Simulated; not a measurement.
# MgO: Sn on a Mg site, part 2 of 3

Aim: put Sn on a Mg site into a supercell of MgO (P6_3/mmc host), relax it, and see where its spin, its levels and any extra charge sit.

DFT PBE, scalar-relativistic, plane waves, PAW. The steps go on from the part before.

### 4 The neutral defect

input.yaml reads:

```yaml
crystal:
  lattice:
    - [5.229567, -3.019292, -4.178041]
    - [-5.229567, 3.019292, -4.178041]
    - [5.229567, 9.057875, 4.17804]
  atoms:
    - { symbol: Sn, position: [0.7957911484, 0.6431579141, 0.1880159728], spin: 0.2 }
    - { symbol: Mg, position: [0.2956323708, 0.1248808511, 0.1695821011] }
    - { symbol: Mg, position: [0.6293201334, 0.9550492271, 0.3334457756] }
    - { symbol: Mg, position: [0.1401637999, 0.4458993197, 0.3351430983] }
    - { symbol: Mg, position: [0.4648064658, 0.2909800932, 0.504869815] }
    - { symbol: Mg, position: [0.9650149915, 0.7939455628, 0.5080373488] }
    - { symbol: Mg, position: [0.2882312123, 0.6234942968, 0.6608046018] }
    - { symbol: Mg, position: [0.7898407615, 0.1244527415, 0.6633791427] }
    - { symbol: Mg, position: [0.1208975747, 0.9628237871, 0.8328059352] }
    - { symbol: Mg, position: [0.6207773556, 0.4622999184, 0.8321636941] }
    - { symbol: Mg, position: [0.9533122622, 0.291414667, -0.0061948969] }
    - { symbol: Mg, position: [0.4435080074, 0.7939808267, -0.0134294274] }
    - { symbol: Mg, position: [0.8686803183, 0.0475055732, 0.1593920647] }
    - { symbol: Mg, position: [0.3628171481, 0.5416399446, 0.1593877491] }
    - { symbol: Mg, position: [0.7192710322, 0.3699413191, 0.3429690555] }
    - { symbol: Mg, position: [0.2239616353, 0.8746184916, 0.3429702189] }
    - { symbol: Mg, position: [0.5467463187, 0.705244482, 0.4997672182] }
    - { symbol: Mg, position: [0.0454489477, 0.2039541961, 0.4997766896] }
    - { symbol: Mg, position: [0.378151604, 0.0430998564, 0.6705282352] }
    - { symbol: Mg, position: [0.878343873, 0.5432952522, 0.6705246929] }
    - { symbol: Mg, position: [0.2039022577, 0.3748744577, 0.8281969568] }
    - { symbol: Mg, position: [0.7042385866, 0.8752132458, 0.828195121] }
    - { symbol: Mg, position: [0.0407925849, 0.7136781605, -0.0021840572] }
    - { symbol: Mg, position: [0.5350607382, 0.2079480143, -0.002177445] }
    - { symbol: O, position: [0.0590394641, 0.8895319449, 0.1679511474], spin: 0.2 }
    - { symbol: O, position: [0.5293166603, 0.3598510958, 0.1679438564], spin: 0.2 }
    - { symbol: O, position: [0.8803791415, 0.1987587453, 0.3318508411] }
    - { symbol: O, position: [0.3840168217, 0.7023858792, 0.3318440095] }
    - { symbol: O, position: [0.7132056155, 0.5413006908, 0.5045657915] }
    - { symbol: O, position: [0.2141884097, 0.0422847879, 0.5045683922] }
    - { symbol: O, position: [0.5392766715, 0.8736968575, 0.6623772427] }
    - { symbol: O, position: [0.0395963218, 0.3740183511, 0.6623802117] }
    - { symbol: O, position: [0.3736971209, 0.2139092556, 0.8336008863] }
    - { symbol: O, position: [0.870604237, 0.7108170916, 0.8335982281] }
    - { symbol: O, position: [0.1972887272, 0.5395460112, -0.008129913] }
    - { symbol: O, position: [0.703243974, 0.0454963041, -0.0081281645] }
    - { symbol: O, position: [0.5941319426, 0.8105132822, 0.1537150684], spin: 0.2 }
    - { symbol: O, position: [0.1205264394, 0.2908527734, 0.1604600171] }
    - { symbol: O, position: [0.4659852296, 0.12466957, 0.3397287234] }
    - { symbol: O, position: [0.9975421861, 0.6175937979, 0.3641944981], spin: 0.2 }
    - { symbol: O, position: [0.2999129146, 0.4526952176, 0.5016809069] }
    - { symbol: O, position: [0.7955164709, 0.9567090034, 0.5012961769] }
    - { symbol: O, position: [0.1291966168, 0.7951801308, 0.6734604353] }
    - { symbol: O, position: [0.628915208, 0.293247417, 0.6712444359] }
    - { symbol: O, position: [0.9545718791, 0.1251687276, 0.8288203594] }
    - { symbol: O, position: [0.4534340024, 0.6253091773, 0.8278242118] }
    - { symbol: O, position: [0.7880835555, 0.4632869157, 0.0004500575], spin: 0.2 }
    - { symbol: O, position: [0.2850009003, 0.9617107792, -0.0042135201] }
magnetization:
  spin_polarized: true
basis:
  ecutwfc: 420
  fft_grid_basis: typed
kpoints:
  mp_grid: { grid: [2, 2, 2] }
hamiltonian:
  xc: pbe
  pseudopotentials: { kind: paw }
scf:
  occupations: { method: gaussian, width: 0.05 }
output:
  forces: true
  stress: false
  eigenvalues: true
  bader: true
  write_density: true
  volumetric_format: npy
  populations: true
```

Launch:

```sh
$ dft run input.yaml --threads 4 --pin off --max-ram 10240MiB --backend cpu --events-out ev --progress --plain --runs-dir out
```

Standard output:

```text
Warning: at least one further symmetry operation maps every atom of the structure, as the run holds it, onto an atom to within 3.10e-5 (fractional), and is not used: no operation is sought that the atoms, as the run holds them, miss by more than 2.00e-5, twice crystal.symmetry.tolerance (1.0e-5). The run uses 1 unitary operations. The run imposes no operation that its atoms and lattice do not hold. Figures that only the operations left out would make equal are not made equal, and some can differ by far more than the structure misses those operations by: interpolated phonon frequencies and what the tetrahedron methods give by atom among them (crystal.symmetry.tolerance lists what is known). If the more symmetric structure is meant (of a frozen-density pass: in the run whose state it reads), write the positions to more decimals or symmetrise them. If the atoms are displaced on purpose, the operation is rightly left out
Warning: RAYON_NUM_THREADS=4 ignored (pool sized by the plan → 4); use --threads N
Engine: dft, aarch64-unknown-linux-gnu
Pseudopotentials: kind: paw
Pseudopotential: Sn, paw, valence charge 14, recommended cutoff 420 eV (normal), Sn.paw
Pseudopotential: Mg, paw, valence charge 10, recommended cutoff 420 eV (normal), Mg.paw
Pseudopotential: O, paw, valence charge 6, recommended cutoff 420 eV (normal), O.paw
Functional definition: PBE
  parameter kappa = 0.804
  parameter beta = 0.06672455060314922
  exchange = pbe_x(kappa = kappa, mu = beta*pi^2/3)
  correlation = pbe_c(beta = beta)
Crystal: 48 atoms, lattice volume = 527.756 Å³
Basis set: ecut = 420 eV, 10319 PW (Γ), exchange–correlation on 100×100×160 points (8 copies of the dense FFT grid, shifted against one another)
Bands: 243, of which v1, the nominal top of the filled ones, is band 194 counted from 1 (193 counted from 0)
Symmetry: 1 space group operations
Space group: P1 (ITA 1), of the structure as read, at distance tolerance 8.1e-5 Å
Magnetic group: BNS 1.1 (UNI 1), of the structure as read, at distance tolerance 8.1e-5 Å
k-points: 8
Non-local potential: Sn, projectors of the file, l = 0: 2, l = 1: 2, l = 2: 2, l = 3: 2
Non-local potential: Mg, projectors of the file, l = 0: 3, l = 1: 2, l = 2: 1
Non-local potential: O, projectors of the file, l = 0: 2, l = 1: 2, l = 2: 1
PAW form: soft (Blöchl's): semilocal exchange-correlation on the pseudo side does not see the compensation charge
PAW one-centre angular grid: Sn, 590 points (default); XC on 64 Gauss nodes
PAW one-centre angular grid: Mg, 110 points (default); XC on 64 Gauss nodes
PAW one-centre angular grid: O, 110 points (default); XC on 64 Gauss nodes
Initial density: superposition of atomic densities (chi_scale 0.1, normalization cell, long waves kept (reshape's long-wave potential 0.10 eV rms))
Starting moments: Σ|m| = 1.2 μB on 6 of 48 sites
Initial wavefunctions: pseudopotential atomic-orbital guess
Functional: x = pbe(κ = 0.804, μ = 0.2195149727645171), c = pbe(β = 0.06672455060314922)
SCF iter   1: F=—  HF=-63957.056791 eV  |F-HF|=—  |Δ(HF+E_count)|=         —  Δρ=3.59e-2 (↑3.51e-2 ↓3.59e-2)  dr2=2.21e1  dr2_m=1.54e-1  M=0.000 μB ∫|m|=0.245 μB  β_m=0.30  ethr=3.10e-3  ⟨swp⟩=6.0  Hψ=14667  notcnv=0  defer=224
preconditioner: auto → Resta (q_TF=auto, 2.592 Å⁻¹)  ε∞=3.1  [insulator: Δε(μ)=1.054 eV  Ē_g=15.761 eV  σ=0.050 eV  W_gap=1.00  n_scr=150 (ndim 8)  ℏωp=23.1 eV  f_vac=0.000  D(μ)=0.00/eV (n_scr^D=0)  ε∞_Penn≈3.1]
spin=Collinear: Resta preconditioning applied to the charge; magnetization (m = ρ↑ − ρ↓) channel mixes plain (no charge-response kernel on spin).
SCF iter   2: F=—  HF=-63953.849656 eV  |F-HF|=—  |Δ(HF+E_count)|=    3.21e0  Δρ=2.49e-2 (↑2.44e-2 ↓2.49e-2)  dr2=1.09e1  dr2_m=8.35e-2  M=0.000 μB ∫|m|=0.190 μB  β_m=0.30  ethr=3.10e-3  ⟨swp⟩=2.0  Hψ=4580  notcnv=0  defer=684
SCF iter   3: F=—  HF=-63952.056438 eV  |F-HF|=—  |Δ(HF+E_count)|=    1.79e0  Δρ=8.55e-3 (↑8.55e-3 ↓8.08e-3)  dr2=9.81e-1  dr2_m=4.57e-2  M=0.000 μB ∫|m|=0.147 μB  β_m=0.30  ethr=2.81e-3  ⟨swp⟩=3.5  Hψ=6146  notcnv=0  defer=684
[... 5 lines left out ...]
spin-set hold released at iteration 7 (site moments contracting): the magnetisation degrees of freedom join the quasi-Newton model from the next iteration; the mixer history was flushed
[... 5 lines left out ...]
SCF iter  13: F=—  HF=-63952.089510 eV  |F-HF|=—  |Δ(HF+E_count)|=   3.03e-8  Δρ=1.76e-6 (↑1.76e-6 ↓1.44e-6)  dr2=4.32e-8  dr2_m=6.17e-9  M=0.000 μB ∫|m|=0.000 μB  β_m=0.85  ethr=2.58e-11  ⟨swp⟩=15.9  Hψ=25320  notcnv=0
SCF iter  14: F=—  HF=-63952.089510 eV  |F-HF|=—  |Δ(HF+E_count)|=   2.82e-8  Δρ=1.18e-6 (↑9.10e-7 ↓1.18e-6)  dr2=1.87e-8  dr2_m=4.55e-10  M=0.000 μB ∫|m|=0.000 μB  β_m=0.72  ethr=1.11e-11  ⟨swp⟩=3.0  Hψ=8642  notcnv=0
SCF iter  15: F=-63952.089510 eV  HF=-63952.089510 eV  |F-HF|=4.00e-10  |Δ(HF+E_count)|=   2.13e-9  Δρ=2.88e-7 (↑2.88e-7 ↓2.56e-7)  dr2=1.09e-9  dr2_m=6.63e-11  M=0.000 μB ∫|m|=0.000 μB  ethr=4.82e-12  ⟨swp⟩=3.0  Hψ=8408  notcnv=0
SCF 1 converged in 15 iterations: F = -63952.089510 eV  dr2 = 1.09e-9
WARN: the starting moments were not kept: the SCF closed with an absolute magnetisation of 1.4e-5 μB, where they sum to 1.2 μB in size (6 sites). That is at most 0.1 of that sum. Measured as dr2_m measures the in/out step, that magnetisation stands 2.0e-11 eV from none, at or under the dr2_threshold of 1.0e-7 eV: it is no larger than a step whose dr2_m would equal this threshold. The system may hold no moment; this SCF shows only that its start led to no more than that. To try another start: raise the starting moments (crystal.atoms[].spin, magnetization.per_species, magnetization.initial_magnetization, or on a non-collinear deck that types none of these the spinor_matrix: blocks that start its atoms; where the total moment is fixed, keep their sum and leave initial_magnetization as it is; typed ones take the place of any that the run laid by itself, positive ones on a crystal's lanthanoids without a Hubbard term where scf.initial_density.shell_occupations: [] is typed) or, if the notice of its spin-set hold's release reads "site moments contracting" or "site moments show no strong build", lengthen the hold (scf.mixing.spin_hold: { on: { confirm: 4 } }). Each may lead to a state that holds a moment. A second SCF, from the converged charge density, with the starting moments and any scf.initial_density.shell_occupations laid on it anew, would have followed, and was not run: the deck does not ask for one (magnetization.retry_lost_moments is false, the default). To let it run, set magnetization.retry_lost_moments: true and run the deck again, where that key's refused combinations let it; where memory then withholds it, that run's warning says so.
SCF converged after 15 iterations
Magnetization: 0.0000 μB (194.0000 up, 194.0000 down)
Absolute magnetization: 0.0000 μB (∫|ρ↑−ρ↓|, with the PAW one-centre terms)
Spin contamination: 0.0000 ħ² per cell (⟨S²⟩ above its minimum at these occupations)
Per-site moments (μB) at R_I (Å): [(-3.113692144440615e-8, 0.9158414995607195), (2.3248483084925968e-8, 0.8105594321736681), (1.4192477627652655e-8, 0.8218750236917266), (1.2332237729573894e-8, 0.792904161396897), (1.1580925112432524e-9, 0.8136710521680796), (1.520642711137777e-8, 0.8098453789165133), (1.151989178997069e-9, 0.8233608211663301), (8.439562515877525e-10, 0.821952995487516), (1.1296923244012316e-9, 0.8147404665644113), (1.3746695865838999e-8, 0.8226866879246763), (1.3194172515193127e-8, 0.8250836606889229), (1.2495154025584817e-8, 0.7947245940519295), (2.7644931153591023e-8, 0.8214161116885708), (2.766661304780234e-8, 0.8213971574143668), (2.972405869352294e-8, 0.8254919229622739), (2.972378737062833e-8, 0.8255169129931181), (-1.1248792166832359e-9, 0.8232760437527813), (-1.1312699063904443e-9, 0.8232896583327735), (1.9295971157825148e-10, 0.8233069570581577), (2.0765228394725152e-10, 0.8232979454041368), (-5.153977644105953e-10, 0.8231397971069548), (-5.381411689222901e-10, 0.8231387591902098), (2.4496454418773088e-8, 0.8221460951032457), (2.4483650460130337e-8, 0.8221573415611302), (-1.1024254464988118e-6, 0.8105899125274736), (-1.101993090058385e-6, 0.8105594321736681), (4.803183360155987e-8, 0.8214161116885708), (4.788031119071776e-8, 0.8213971574143668), (1.1686626723694154e-8, 0.8232760437527813), (1.1690010174194442e-8, 0.8232896583327735), (8.612855361546982e-10, 0.8231387591902098), (8.824466482263179e-10, 0.8231397971069548), (1.1543760269510497e-8, 0.8221573415611302), (1.1482874843982544e-8, 0.8221460951032457), (3.699633287353245e-8, 0.8242129541379418), (3.7029854001961074e-8, 0.8242298369872846), (-1.3056274131557887e-6, 0.7947245940519295), (4.256203067605225e-8, 0.8256857013940293), (1.0275967652960024e-8, 0.825645191476634), (-1.2960735326334166e-6, 0.792904161396897), (5.078289750553113e-9, 0.8132723983266786), (1.1548245854313322e-8, 0.821952995487516), (-8.055279152262555e-9, 0.8152900575795232), (-5.755161105407273e-9, 0.8220060705680811), (3.2061340121565064e-9, 0.818871457381043), (1.4431128403415414e-8, 0.8166950221896806), (-1.0886829428334347e-6, 0.8359350592817472), (2.1656929378628185e-9, 0.8136012113655752)]
Free energy (F): -63952.089510 eV
Harris-Foulkes:  -63952.089510 eV  (|F-HF|=4.00e-10)
Internal energy: -63952.089510 eV  (E = F + TS)
E sigma→0 (E₀):  -63952.089510 eV
Fermi energy:    9.907331 eV
--- Per-component energies (eV) ---
  E_band       = -7396.664653
  E_kinetic    = 6247.430982
  E_local      = -42796.429126  (includes V_loc(G=0)·N_el)
  E_nonlocal   = 3304.876819
  E_hartree    = 15478.373216
  E_xc         = -2876.224532
  E_vxc        = -3290.137969  (∫ρ·V_xc dr)
  E_paw        = -14641.562969  (= ΣΔE_a)
  E_vpaw       = -1819.212222  (= ΣTr[D̂ρ^β])
  E_aug_tail   = 0.059769  (compensation charges beyond the density's cutoff)
  E_ewald      = -28668.613670
  E_smearing   = -0.000000  (= −TS)
  E_closure    = 0.000000  (closes the sum)
  Σ components = -63952.089510   (vs F -63952.089510, Δ=0.00e0)
--- Forces (eV/Å), atoms counted from 1 ---
  atom   1  Sn    -0.01787281     0.00765591     0.00011338
  atom   2  Mg     0.00217336     0.00151020     0.00072076
  atom   3  Mg    -0.00234963     0.00190581    -0.00019134
  atom   4  Mg    -0.00389806     0.00788581    -0.00017226
  atom   5  Mg    -0.00104377    -0.00052942    -0.00009365
  atom   6  Mg     0.00292517    -0.00666780    -0.00021456
  atom   7  Mg     0.00325545    -0.00094447     0.00002779
  atom   8  Mg     0.00249125     0.00018530    -0.00016855
  atom   9  Mg     0.00054837    -0.00011011    -0.00014880
  atom  10  Mg    -0.00259867    -0.00102272    -0.00013684
  atom  11  Mg    -0.00187629    -0.00240661     0.00014115
  atom  12  Mg    -0.00156303    -0.00155780    -0.00017420
  atom  13  Mg    -0.00304591    -0.00264030     0.00078824
  atom  14  Mg    -0.00339176    -0.00240728    -0.00012161
  atom  15  Mg     0.00025603    -0.00045185     0.00243243
  atom  16  Mg     0.00008940    -0.00009362    -0.00242698
  atom  17  Mg     0.00174384    -0.00001619     0.00097830
  atom  18  Mg     0.00173168    -0.00088336    -0.00078061
  atom  19  Mg    -0.00058464     0.00200481    -0.00018462
  atom  20  Mg    -0.00021962     0.00214078     0.00031968
  atom  21  Mg     0.00010467     0.00124982     0.00023297
  atom  22  Mg     0.00035859     0.00136409    -0.00017979
  atom  23  Mg    -0.00042680     0.00140426    -0.00043503
  atom  24  Mg    -0.00069280     0.00087198     0.00034408
  atom  25  O      0.00410579     0.00145988    -0.00477571
  atom  26  O      0.00560626     0.00112121     0.00435324
  atom  27  O     -0.00148974    -0.00029544    -0.00521693
  atom  28  O     -0.00135205     0.00020999     0.00481985
  atom  29  O     -0.00149143    -0.00162589    -0.00150878
  atom  30  O     -0.00147048    -0.00166669     0.00135940
  atom  31  O     -0.00344145    -0.00281731     0.00031722
  atom  32  O     -0.00348108    -0.00266292    -0.00081337
  atom  33  O     -0.00180822    -0.00009862    -0.00105237
  atom  34  O     -0.00185644     0.00003317     0.00065707
  atom  35  O     -0.00100315     0.00110334     0.00263611
  atom  36  O     -0.00135042     0.00121955    -0.00319092
  atom  37  O      0.01017361     0.00070598     0.00002509
  atom  38  O     -0.00034212     0.00061443     0.00010040
  atom  39  O      0.00339179     0.00236814    -0.00008692
  atom  40  O      0.00480924    -0.00482962     0.00048950
  atom  41  O      0.00364932    -0.00032758     0.00023378
  atom  42  O      0.00126695    -0.00207055     0.00041686
  atom  43  O      0.00049971     0.00214166    -0.00007889
  atom  44  O      0.00110283    -0.00228135     0.00001762
  atom  45  O     -0.00025445     0.00151642     0.00019552
  atom  46  O     -0.00117962    -0.00199666     0.00009050
  atom  47  O      0.00883225    -0.00035055     0.00007005
  atom  48  O      0.00098284     0.00007916     0.00027166
  max |Σ_I F_I| component: 1.40e-5 eV/Å
--- Band table (eV; the first three rows and the last of 16) ---
[... 4 lines left out ...]
--- Löwdin populations: 48 sites ---
  site symbol       q [e]    m [muB]
     0     Sn     13.3110     0.0000
     1     Mg      8.4546     0.0000
     2     Mg      8.4652     0.0000
     3     Mg      8.4569     0.0000
     4     Mg      8.4556     0.0000
     5     Mg      8.4637     0.0000
     6     Mg      8.4545     0.0000
     7     Mg      8.4555     0.0000
     8     Mg      8.4542     0.0000
     9     Mg      8.4562     0.0000
    10     Mg      8.4577     0.0000
    11     Mg      8.4553     0.0000
    12     Mg      8.4533     0.0000
    13     Mg      8.4533     0.0000
    14     Mg      8.4549     0.0000
    15     Mg      8.4549     0.0000
    16     Mg      8.4552     0.0000
    17     Mg      8.4552     0.0000
    18     Mg      8.4559     0.0000
    19     Mg      8.4559     0.0000
    20     Mg      8.4556    -0.0000
    21     Mg      8.4556    -0.0000
    22     Mg      8.4538     0.0000
    23     Mg      8.4538     0.0000
    24      O      7.2509    -0.0000
    25      O      7.2509    -0.0000
    26      O      7.4031     0.0000
    27      O      7.4031     0.0000
    28      O      7.4054     0.0000
    29      O      7.4054     0.0000
    30      O      7.4051     0.0000
    31      O      7.4051     0.0000
    32      O      7.4047     0.0000
    33      O      7.4047     0.0000
    34      O      7.4030     0.0000
    35      O      7.4030     0.0000
    36      O      7.2525    -0.0000
    37      O      7.3999     0.0000
    38      O      7.4006     0.0000
    39      O      7.2663    -0.0000
    40      O      7.4083     0.0000
    41      O      7.3990     0.0000
    42      O      7.4073    -0.0000
    43      O      7.4059    -0.0000
    44      O      7.4069     0.0000
    45      O      7.4059     0.0000
    46      O      7.2130    -0.0000
    47      O      7.4102    -0.0000
  spilling = 0.008458 (of n_electrons = 388.000000)
--- Bader charges: 48 sites ---
  site symbol  charge [e]  shift [e]    m [muB]
     0     Sn      1.3046     0.0018     0.0000
     1     Mg      1.7105     0.0058     0.0000
     2     Mg      1.7083     0.0055     0.0000
     3     Mg      1.7065     0.0061     0.0000
     4     Mg      1.7075     0.0057     0.0000
     5     Mg      1.7085     0.0056     0.0000
     6     Mg      1.7111     0.0055     0.0000
     7     Mg      1.7086     0.0058     0.0000
     8     Mg      1.7079     0.0058     0.0000
     9     Mg      1.7096     0.0056     0.0000
    10     Mg      1.7093     0.0054     0.0000
    11     Mg      1.7067     0.0061     0.0000
    12     Mg      1.7101     0.0050     0.0000
    13     Mg      1.7101     0.0050     0.0000
    14     Mg      1.7102     0.0048     0.0000
    15     Mg      1.7102     0.0048     0.0000
    16     Mg      1.7097     0.0055     0.0000
    17     Mg      1.7097     0.0055     0.0000
    18     Mg      1.7089     0.0056     0.0000
    19     Mg      1.7090     0.0056     0.0000
    20     Mg      1.7087     0.0056     0.0000
    21     Mg      1.7087     0.0056     0.0000
    22     Mg      1.7094     0.0056     0.0000
    23     Mg      1.7094     0.0056     0.0000
    24      O     -1.6235     0.0044     0.0000
    25      O     -1.6235     0.0044     0.0000
    26      O     -1.7133     0.0056     0.0000
    27      O     -1.7133     0.0056     0.0000
    28      O     -1.7120     0.0056     0.0000
    29      O     -1.7120     0.0056     0.0000
    30      O     -1.7105     0.0056     0.0000
    31      O     -1.7105     0.0056     0.0000
    32      O     -1.7113     0.0057     0.0000
    33      O     -1.7113     0.0057     0.0000
    34      O     -1.7124     0.0056     0.0000
    35      O     -1.7124     0.0056     0.0000
    36      O     -1.6164     0.0047     0.0000
    37      O     -1.7113     0.0053     0.0000
    38      O     -1.7113     0.0054     0.0000
    39      O     -1.6241     0.0046     0.0000
    40      O     -1.7126     0.0058     0.0000
    41      O     -1.7166     0.0054     0.0000
    42      O     -1.7117     0.0057     0.0000
    43      O     -1.7114     0.0057     0.0000
    44      O     -1.7116     0.0057     0.0000
    45      O     -1.7106     0.0056     0.0000
    46      O     -1.5977     0.0041     0.0000
    47      O     -1.7118     0.0058     0.0000
  estimated error of the sums over rays = 4.7e-4 e
```

It took 2.9 min on 4 threads of Arm Neoverse V1, shared host; peak memory 3.2 GiB.

Density of the defect cell less that of the perfect one in a lattice plane of the grid's cell (edges 7.34 and 11.26 Å, at 0.623 of the third edge), which holds Sn and Mg and O.

Values in e/Å³, 12 rows by 8 columns:
```
 0.00  0.03  0.04 -0.01 -0.11 -0.01  0.00  0.00
-0.01  0.00  0.01  0.20 -0.37 -0.01  0.04 -0.21
 0.01  0.00 -0.01  0.08  0.05  0.00  0.01 -0.02
 0.00  0.00  0.03 -0.21  0.00  0.00  0.00 -0.10
-0.02 -0.01  0.07 -0.01  0.00  0.00  0.07  0.03
 0.03  0.02 -0.02 -0.03  0.18 -0.03 -0.16  0.01
 1.76  0.28 -0.01  0.01  0.02 -0.01 -0.02  0.02
-0.52  0.14 -0.09  0.50  0.04  0.01  0.01 -1.45
-0.13  0.00 -0.02  0.07  0.00  0.06  0.90  0.45
 0.03  0.00  0.00  0.76 -0.05  0.12 -5.53  0.01
 0.00 -0.01 -0.11 -0.03  0.00  0.02  0.17  0.06
-0.71  0.07 -0.06 -0.04 -0.01  0.00  0.01  0.02
```
Columns run along the first of these edges and rows up along the second, over one cell in 8 and 12 even steps from the bottom left corner. Atoms in the plane (fractional): Sn at (0.80, 0.19), Mg at (0.29, 0.66), O at (1.00, 0.36), O at (0.45, 0.83).

(Part 2 of 3 ends here.)
